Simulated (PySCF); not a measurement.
# HfCl4: fields and orbitals

For HfCl4, the scripts below analyse its density (charges, bond critical points, surface potential), localise its valence orbitals, compute its lowest excited states, see where an electron leaves and enters and measure its response to a uniform field.

Program: PySCF 2.14.0. Level of theory: levels as typed in each script, gas phase, geometry from GFN2-xTB. These are calculated values, not measurements.

### Step 1. The starting structure

SMILES `Cl[Hf](Cl)(Cl)Cl`, 5 atoms, charge 0, spin multiplicity 1.

Bond lengths: Cl1–Hf2 2.244 Å, Hf2–Cl3 2.244 Å, Hf2–Cl4 2.244 Å, Hf2–Cl5 2.244 Å. Angles: Cl1–Hf2–Cl3 109.4°, Cl1–Hf2–Cl4 109.5°, Cl1–Hf2–Cl5 109.5°, Cl3–Hf2–Cl4 109.5°, Cl3–Hf2–Cl5 109.5°, Cl4–Hf2–Cl5 109.5°.

Coordinates:

```
Cl    1.29619   -0.99529   -1.53757
Hf   -0.00014   -0.00001    0.00010
Cl    1.29617    0.99530    1.53739
Cl   -1.29590   -1.53831    0.99463
Cl   -1.29588    1.53834   -0.99486
```

### Step 2. Density, bond paths and surface potential (PBE0/def2-svp)

Contents of input.py:

```python
import numpy as np
from pyscf import gto, scf, dft
from pyscf.scf import atom_ks, atom_hf
from scipy.linalg import block_diag

def solve(mol, dm0=None, hcore=None):
    mf = (dft.UKS if mol.spin else dft.RKS)(mol, xc='pbe0')
    mf.grids.level = 3
    mf = mf.density_fit(auxbasis='def2-universal-jkfit')
    mf.conv_tol, mf.max_cycle = 1e-8, 80
    if hcore is not None:
        mf.get_hcore = lambda *args: hcore
    mf.kernel(dm0)
    if not mf.converged:
        mf = mf.newton().run(mf.mo_coeff, mf.mo_occ, max_cycle=30)
    assert mf.converged, 'SCF not converged'
    return mf

mol = gto.M(atom='''
Cl     1.29619    -0.99529    -1.53757
Hf    -0.00014    -0.00001     0.00010
Cl     1.29617     0.99530     1.53739
Cl    -1.29590    -1.53831     0.99463
Cl    -1.29588     1.53834    -0.99486
''', basis='def2-svp', ecp={'Hf': 'def2-svp'}, charge=0, spin=0, verbose=4)
mf = solve(mol)
mf.analyze()
# spherically averaged free atoms, for the promolecule
atom_ks.AtomSphAverageRKS.init_guess_by_vsap = lambda self, mol=None: self.init_guess_by_minao(mol)  # core potentials
atm = atom_ks.get_atm_nrks(mol, xc='pbe0')
pro = block_diag(*[(atm[a[0]][2] * atm[a[0]][3]) @ atm[a[0]][2].T for a in mol._atom])
np.savez('result.npz', e=mf.e_tot, c=mf.mo_coeff, occ=mf.mo_occ, eps=mf.mo_energy, pro=pro, dip=mf.dip_moment(verbose=0), s2=mf.spin_square()[0])
```

Run with:

```
OMP_NUM_THREADS=1 python input.py
```

What it wrote:

```text
[ENV] PYSCF_TMPDIR <dir>
[ENV] PYSCF_MAX_MEMORY 1650
[INPUT] verbose = 4
[INPUT] num. atoms = 5
[INPUT] num. electrons = 80
[INPUT] charge = 0
[INPUT] spin (= nelec alpha-beta = 2S) = 0
[INPUT] symmetry False subgroup None
[INPUT] Mole.unit = angstrom
[INPUT] Symbol           X                Y                Z      unit          X                Y                Z       unit  Magmom
[INPUT]  1 Cl     1.296190000000  -0.995290000000  -1.537570000000 AA    2.449444105400  -1.880825514518  -2.905586197348 Bohr   0.0
[INPUT]  2 Hf    -0.000140000000  -0.000010000000   0.000100000000 AA   -0.000264561657  -0.000018897261   0.000188972612 Bohr   0.0
[INPUT]  3 Cl     1.296170000000   0.995300000000   1.537390000000 AA    2.449406310877   1.880844411780   2.905246046645 Bohr   0.0
[INPUT]  4 Cl    -1.295900000000  -1.538310000000   0.994630000000 AA   -2.448896084824  -2.906984594680   1.879578295276 Bohr   0.0
[INPUT]  5 Cl    -1.295880000000   1.538340000000  -0.994860000000 AA   -2.448858290301   2.907041286463  -1.880012932285 Bohr   0.0

nuclear repulsion = 442.860365058305
number of shells = 44
number of NR pGTOs = 201
number of NR cGTOs = 104
basis = def2-svp
ecp = {'Hf': 'def2-svp'}

******** <class 'pyscf.df.df_jk.DFRKS'> ********
method = DFRKS
initial guess = minao
damping factor = 0
level_shift factor = 0
DIIS = <class 'pyscf.scf.diis.CDIIS'>
diis_start_cycle = 1
diis_space = 8
diis_damp = 0
SCF conv_tol = 1e-08
SCF conv_tol_grad = None
SCF max_cycles = 80
direct_scf = False
XC library pyscf.dft.libxc version 7.0.0
    S. Lehtola, C. Steigemann, M. J.T. Oliveira, and M. A.L. Marques.,  SoftwareX 7, 1–5 (2018)
XC functionals = pbe0
    C. Adamo and V. Barone.,  J. Chem. Phys. 110, 6158 (1999)
    M. Ernzerhof and G. E. Scuseria.,  J. Chem. Phys. 110, 5029 (1999)
radial grids:
    Treutler-Ahlrichs [JCP 102, 346 (1995); DOI:10.1063/1.469408] (M4) radial grids

becke partition: Becke, JCP 88, 2547 (1988); DOI:10.1063/1.454033
pruning grids: <function nwchem_prune at 0x71dbe053f600>
grids dens level: 3
symmetrized grids: False
atomic radii adjust function: <function treutler_atomic_radii_adjust at 0x71dbe053fba0>
small_rho_cutoff = 0
Set gradient conv threshold to 0.0001
Initial guess from minao.
tot grids = 99312
******** <class 'pyscf.df.df.DF'> ********
auxbasis = def2-universal-jkfit
init E= -1875.52226794296
  HOMO = -0.533470160951125  LUMO = -0.334512485014405  gap/eV = 5.41391
cycle= 1 E= -1887.75509382286  delta_E= -12.2  |g|= 0.819  |ddm|= 7.56
  HOMO = -0.31725904638193  LUMO = 0.0352245964866444  gap/eV = 9.59157
cycle= 2 E= -1887.60244550761  delta_E= 0.153  |g|= 1.04  |ddm|= 2.23
  HOMO = -0.344534857606354  LUMO = -0.053582799604282  gap/eV = 7.91721
cycle= 3 E= -1887.93743730627  delta_E= -0.335  |g|= 0.123  |ddm|= 1.35
  HOMO = -0.361618918109257  LUMO = -0.0622816841698497  gap/eV = 8.14538
cycle= 4 E= -1887.94114185366  delta_E= -0.0037  |g|= 0.0248  |ddm|= 0.178
  HOMO = -0.35880551572021  LUMO = -0.0611631990734975  gap/eV = 8.09926
cycle= 5 E= -1887.94128326298  delta_E= -0.000141  |g|= 0.00477  |ddm|= 0.0317
  HOMO = -0.359091253517044  LUMO = -0.060721650701985  gap/eV = 8.11905
cycle= 6 E= -1887.94128907006  delta_E= -5.81e-06  |g|= 0.000592  |ddm|= 0.00568
  HOMO = -0.359069847901108  LUMO = -0.0607492149031741  gap/eV = 8.11772
cycle= 7 E= -1887.94128917501  delta_E= -1.05e-07  |g|= 4.13e-05  |ddm|= 0.000776
  HOMO = -0.359072247127651  LUMO = -0.0607539774076135  gap/eV = 8.11765
cycle= 8 E= -1887.94128917565  delta_E= -6.38e-10  |g|= 1.42e-05  |ddm|= 8.25e-05
  HOMO = -0.359071004356742  LUMO = -0.0607522832458992  gap/eV = 8.11767
Extra cycle  E= -1887.94128917562  delta_E= 2.91e-11  |g|= 1.74e-05  |ddm|= 3.97e-05
converged SCF energy = -1887.94128917562
**** SCF Summaries ****
Total Energy =                       -1887.941289175620796
Nuclear Repulsion Energy =             442.860365058304694
One-electron Energy =                -3503.680987713907598
Two-electron Energy =                 1172.879333479981824
Two-electron Coulomb Energy =         1291.385362599800828
DFT Exchange-Correlation Energy =     -118.506029119819033
HOMO-LUMO gap [eV] =                     8.117665877139878
**** MO energy ****
MO #1   energy= -101.698389149065  occ= 2
MO #2   energy= -101.698354039366  occ= 2
MO #3   energy= -101.698326521082  occ= 2
MO #4   energy= -101.698309408885  occ= 2
MO #5   energy= -9.55238123988713  occ= 2
MO #6   energy= -9.55236779611246  occ= 2
MO #7   energy= -9.55233247359043  occ= 2
MO #8   energy= -9.55231822126892  occ= 2
MO #9   energy= -7.28836465948205  occ= 2
MO #10  energy= -7.28835350667775  occ= 2
MO #11  energy= -7.2883181994957   occ= 2
MO #12  energy= -7.28830484980224  occ= 2
MO #13  energy= -7.28624200177699  occ= 2
MO #14  energy= -7.28623297683873  occ= 2
MO #15  energy= -7.28622795839496  occ= 2
MO #16  energy= -7.28621317285389  occ= 2
MO #17  energy= -7.28619200970803  occ= 2
MO #18  energy= -7.28618016083229  occ= 2
MO #19  energy= -7.28617568629004  occ= 2
MO #20  energy= -7.28616268039929  occ= 2
MO #21  energy= -2.55960799339043  occ= 2
MO #22  energy= -1.40134895118831  occ= 2
MO #23  energy= -1.40133511794356  occ= 2
MO #24  energy= -1.40133063540752  occ= 2
MO #25  energy= -0.865099394619418 occ= 2
MO #26  energy= -0.847211621441388 occ= 2
MO #27  energy= -0.84720235662112  occ= 2
MO #28  energy= -0.847167158784135 occ= 2
MO #29  energy= -0.435739425219256 occ= 2
MO #30  energy= -0.41603299435283  occ= 2
MO #31  energy= -0.416015968398061 occ= 2
MO #32  energy= -0.415978238375049 occ= 2
MO #33  energy= -0.40465152836014  occ= 2
MO #34  energy= -0.404604962571798 occ= 2
MO #35  energy= -0.379309442318138 occ= 2
MO #36  energy= -0.379294011748191 occ= 2
MO #37  energy= -0.37928849161412  occ= 2
MO #38  energy= -0.359106266658779 occ= 2
MO #39  energy= -0.359080259658818 occ= 2
MO #40  energy= -0.359071004356742 occ= 2
MO #41  energy= -0.0607522832458992 occ= 0
MO #42  energy= -0.0607155903998386 occ= 0
MO #43  energy= -0.0260050047466356 occ= 0
MO #44  energy= -0.0259547905497584 occ= 0
MO #45  energy= -0.0258897673521056 occ= 0
MO #46  energy= -0.00731872652551203 occ= 0
MO #47  energy= 0.0508338059436407 occ= 0
MO #48  energy= 0.0508508804572501 occ= 0
MO #49  energy= 0.0508641816257524 occ= 0
MO #50  energy= 0.154846102939909  occ= 0
MO #51  energy= 0.174303701880526  occ= 0
MO #52  energy= 0.174326533937695  occ= 0
MO #53  energy= 0.174348837634292  occ= 0
MO #54  energy= 0.208422059901912  occ= 0
MO #55  energy= 0.208529546435543  occ= 0
MO #56  energy= 0.475805489157593  occ= 0
MO #57  energy= 0.475850172827497  occ= 0
MO #58  energy= 0.475893265105549  occ= 0
MO #59  energy= 0.508081375989141  occ= 0
MO #60  energy= 0.508124018587859  occ= 0
MO #61  energy= 0.508151328860625  occ= 0
MO #62  energy= 0.547718021134086  occ= 0
MO #63  energy= 0.613007206692649  occ= 0
MO #64  energy= 0.613013691344029  occ= 0
MO #65  energy= 0.613023308755599  occ= 0
MO #66  energy= 0.644485670671227  occ= 0
...
pop of  1 Hf 6pz          0.67887
pop of  1 Hf 7px          0.49082
pop of  1 Hf 7py          0.50058
pop of  1 Hf 7pz          0.49001
pop of  1 Hf 5dxy         0.17172
pop of  1 Hf 5dyz         0.38830
pop of  1 Hf 5dz^2        0.15104
pop of  1 Hf 5dxz         0.38774
pop of  1 Hf 5dx2-y2      0.34578
pop of  1 Hf 6dxy         0.02396
pop of  1 Hf 6dyz         0.01219
pop of  1 Hf 6dz^2        0.02565
pop of  1 Hf 6dxz         0.03004
pop of  1 Hf 6dx2-y2      0.03081
pop of  1 Hf 5f-3         0.00526
pop of  1 Hf 5f-2         0.00273
pop of  1 Hf 5f-1         0.00205
pop of  1 Hf 5f+0         0.00323
pop of  1 Hf 5f+1         0.00350
pop of  1 Hf 5f+2         0.00258
pop of  1 Hf 5f+3         0.00240
pop of  2 Cl 1s           1.99999
pop of  2 Cl 2s           1.99977
pop of  2 Cl 3s           1.90800
pop of  2 Cl 4s           0.00448
pop of  2 Cl 2px          1.99990
pop of  2 Cl 2py          1.99992
pop of  2 Cl 2pz          1.99988
pop of  2 Cl 3px          1.77692
pop of  2 Cl 3py          1.83045
pop of  2 Cl 3pz          1.72388
pop of  2 Cl 4px          0.00369
pop of  2 Cl 4py          0.00326
pop of  2 Cl 4pz          0.00358
pop of  2 Cl 3dxy         0.00229
pop of  2 Cl 3dyz         0.00277
pop of  2 Cl 3dz^2        0.00321
pop of  2 Cl 3dxz         0.00308
pop of  2 Cl 3dx2-y2      0.00217
pop of  3 Cl 1s           1.99999
pop of  3 Cl 2s           1.99977
pop of  3 Cl 3s           1.90803
pop of  3 Cl 4s           0.00474
pop of  3 Cl 2px          1.99990
pop of  3 Cl 2py          1.99988
pop of  3 Cl 2pz          1.99992
pop of  3 Cl 3px          1.77703
pop of  3 Cl 3py          1.72351
pop of  3 Cl 3pz          1.83073
pop of  3 Cl 4px          0.00356
pop of  3 Cl 4py          0.00385
pop of  3 Cl 4pz          0.00345
pop of  3 Cl 3dxy         0.00308
pop of  3 Cl 3dyz         0.00268
pop of  3 Cl 3dz^2        0.00214
pop of  3 Cl 3dxz         0.00226
pop of  3 Cl 3dx2-y2      0.00338
pop of  4 Cl 1s           1.99999
pop of  4 Cl 2s           1.99977
pop of  4 Cl 3s           1.90809
pop of  4 Cl 4s           0.00474
pop of  4 Cl 2px          1.99990
pop of  4 Cl 2py          1.99988
pop of  4 Cl 2pz          1.99992
pop of  4 Cl 3px          1.77711
pop of  4 Cl 3py          1.72359
pop of  4 Cl 3pz          1.83071
pop of  4 Cl 4px          0.00356
pop of  4 Cl 4py          0.00385
pop of  4 Cl 4pz          0.00345
pop of  4 Cl 3dxy         0.00308
pop of  4 Cl 3dyz         0.00268
pop of  4 Cl 3dz^2        0.00214
pop of  4 Cl 3dxz         0.00226
pop of  4 Cl 3dx2-y2      0.00338
 ** Mulliken atomic charges  **
charge of    0Cl =     -0.26744
charge of    1Hf =      1.07064
charge of    2Cl =     -0.26723
charge of    3Cl =     -0.26790
charge of    4Cl =     -0.26807
Dipole moment(X, Y, Z, Debye): -0.00113, -0.00022,  0.00203
Spherically averaged atomic KS for {'Cl', 'Hf'}

******** <class 'pyscf.scf.atom_ks.AtomSphAverageRKS'> ********
method = AtomSphAverageRKS
initial guess = vsap
damping factor = 0
level_shift factor = 0
diis_start_cycle = 1
diis_space = 12
SCF conv_tol = 1e-09
SCF conv_tol_grad = None
SCF max_cycles = 50
direct_scf = True
direct_scf_tol = 1e-13
XC library pyscf.dft.libxc version 7.0.0
    S. Lehtola, C. Steigemann, M. J.T. Oliveira, and M. A.L. Marques.,  SoftwareX 7, 1–5 (2018)
XC functionals = pbe0
    C. Adamo and V. Barone.,  J. Chem. Phys. 110, 6158 (1999)
    M. Ernzerhof and G. E. Scuseria.,  J. Chem. Phys. 110, 5029 (1999)
radial grids:
    Treutler-Ahlrichs [JCP 102, 346 (1995); DOI:10.1063/1.469408] (M4) radial grids

becke partition: Becke, JCP 88, 2547 (1988); DOI:10.1063/1.454033
pruning grids: <function nwchem_prune at 0x71dbe053f600>
grids dens level: 3
symmetrized grids: False
atomic radii adjust function: <function treutler_atomic_radii_adjust at 0x71dbe053fba0>
User specified grid scheme (100, 434)
small_rho_cutoff = 0
Set gradient conv threshold to 3.16228e-05
tot grids = 23744
init E= -16.8798720559022
cycle= 1 E= -16.920668706806  delta_E= -0.0408  |g|=    0  |ddm|= 0.115
cycle= 2 E= -16.9209091161974  delta_E= -0.00024  |g|=    0  |ddm|= 0.0765
cycle= 3 E= -16.9209701012697  delta_E= -6.1e-05  |g|=    0  |ddm|= 0.0381
cycle= 4 E= -16.9209865543065  delta_E= -1.65e-05  |g|=    0  |ddm|= 0.0191
cycle= 5 E= -16.9209901878291  delta_E= -3.63e-06  |g|=    0  |ddm|= 0.00941
cycle= 6 E= -16.9209912178309  delta_E= -1.03e-06  |g|=    0  |ddm|= 0.00471
cycle= 7 E= -16.9209914304234  delta_E= -2.13e-07  |g|=    0  |ddm|= 0.00228
cycle= 8 E= -16.920991490693  delta_E= -6.03e-08  |g|=    0  |ddm|= 0.00114
cycle= 9 E= -16.9209915031324  delta_E= -1.24e-08  |g|=    0  |ddm|= 0.000551
cycle= 10 E= -16.9209915066585  delta_E= -3.53e-09  |g|=    0  |ddm|= 0.000275
cycle= 11 E= -16.9209915073867  delta_E= -7.28e-10  |g|=    0  |ddm|= 0.000133
Extra cycle  E= -16.9209915075805  delta_E= -1.94e-10  |g|=    0  |ddm|= 6.88e-05
Atomic HF for atom  Cl  converged. SCF energy = -16.9209915075805

******** <class 'pyscf.scf.atom_ks.AtomSphAverageRKS'> ********
method = AtomSphAverageRKS
initial guess = vsap
damping factor = 0
level_shift factor = 0
diis_start_cycle = 1
diis_space = 12
SCF conv_tol = 1e-09
SCF conv_tol_grad = None
SCF max_cycles = 50
direct_scf = True
direct_scf_tol = 1e-13
XC library pyscf.dft.libxc version 7.0.0
    S. Lehtola, C. Steigemann, M. J.T. Oliveira, and M. A.L. Marques.,  SoftwareX 7, 1–5 (2018)
XC functionals = pbe0
    C. Adamo and V. Barone.,  J. Chem. Phys. 110, 6158 (1999)
    M. Ernzerhof and G. E. Scuseria.,  J. Chem. Phys. 110, 5029 (1999)
radial grids:
    Treutler-Ahlrichs [JCP 102, 346 (1995); DOI:10.1063/1.469408] (M4) radial grids

becke partition: Becke, JCP 88, 2547 (1988); DOI:10.1063/1.454033
pruning grids: <function nwchem_prune at 0x71dbe053f600>
grids dens level: 3
symmetrized grids: False
atomic radii adjust function: <function treutler_atomic_radii_adjust at 0x71dbe053fba0>
User specified grid scheme (100, 434)
small_rho_cutoff = 0
Set gradient conv threshold to 3.16228e-05
tot grids = 23792
init E= 407.50060371521
cycle= 1 E= 395.199464898169  delta_E= -12.3  |g|=    0  |ddm|= 6.49
cycle= 2 E= 395.178130742524  delta_E= -0.0213  |g|=    0  |ddm|= 2.31
cycle= 3 E= 395.126340187353  delta_E= -0.0518  |g|=    0  |ddm|= 0.914
cycle= 4 E= 395.125997749778  delta_E= -0.000342  |g|=    0  |ddm|= 0.252
cycle= 5 E= 395.125396910516  delta_E= -0.000601  |g|=    0  |ddm|= 0.106
cycle= 6 E= 395.125392891069  delta_E= -4.02e-06  |g|=    0  |ddm|= 0.0256
cycle= 7 E= 395.125386023337  delta_E= -6.87e-06  |g|=    0  |ddm|= 0.0115
cycle= 8 E= 395.125385980349  delta_E= -4.3e-08  |g|=    0  |ddm|= 0.00257
cycle= 9 E= 395.125385906702  delta_E= -7.36e-08  |g|=    0  |ddm|= 0.0012
cycle= 10 E= 395.125385906255  delta_E= -4.48e-10  |g|=    0  |ddm|= 0.000257
Extra cycle  E= 395.12538590597  delta_E= -2.84e-10  |g|=    0  |ddm|= 0.000196
Atomic HF for atom  Hf  converged. SCF energy = 395.12538590597
```

It took 5.2 s on 1 thread of AMD EPYC 9R14 (Zen 4), shared host; peak memory 0.44 GiB.

The free atoms at the end serve only for the promolecule density; their printed energies are not used.

### Step 3. Analysis of result.npz

Deformation density: the molecule less spherical free atoms.

Hf2–Cl3, Hf2–Cl4, Hf2–Cl5 and Cl1–Hf2: +0.08 e/Å³ at the bond critical point (bond length 2.24 Å, Mayer order 1.3). In all, 1.0 electrons are displaced relative to the promolecule. A small or negative value marks a very polar bond or one between electron-rich atoms, whose free-atom densities already overlap strongly.

The highest Hirshfeld charge is on Hf2 (+0.54 e), the lowest on Cl1, Cl3, Cl4 and Cl5 (−0.14 e).

```json
{"atom": "Cl1", "charge (e)": "−0.14"}
{"atom": "Hf2", "charge (e)": "+0.54"}
{"atom": "Cl3", "charge (e)": "−0.14"}
{"atom": "Cl4", "charge (e)": "−0.14"}
{"atom": "Cl5", "charge (e)": "−0.14"}
```

Topology of the density (QTAIM).

5 nuclei, 4 bond, 0 ring and 0 cage critical points: 5 − 4 + 0 − 0 = 1, as the Poincaré–Hopf relation requires.

```
        bond  length (Å)  ρ (a.u.)  ∇²ρ (a.u.)     ε  H (a.u.)
Hf2–Cl3 (×4)       2.244     0.103       +0.30  0.00    −0.029
```

Polar or intermediate (positive Laplacian, negative energy density H): ρ = 0.103, ∇²ρ = +0.30, H = −0.029 a.u.

On the 0.001 a.u. surface of the density.

Lowest: −0.08 V, 2.0 Å from Cl1, and at symmetry-equivalent points.

About 152 Å³; the dipole moment is 0.0 D.

[end of part 1 of 4]
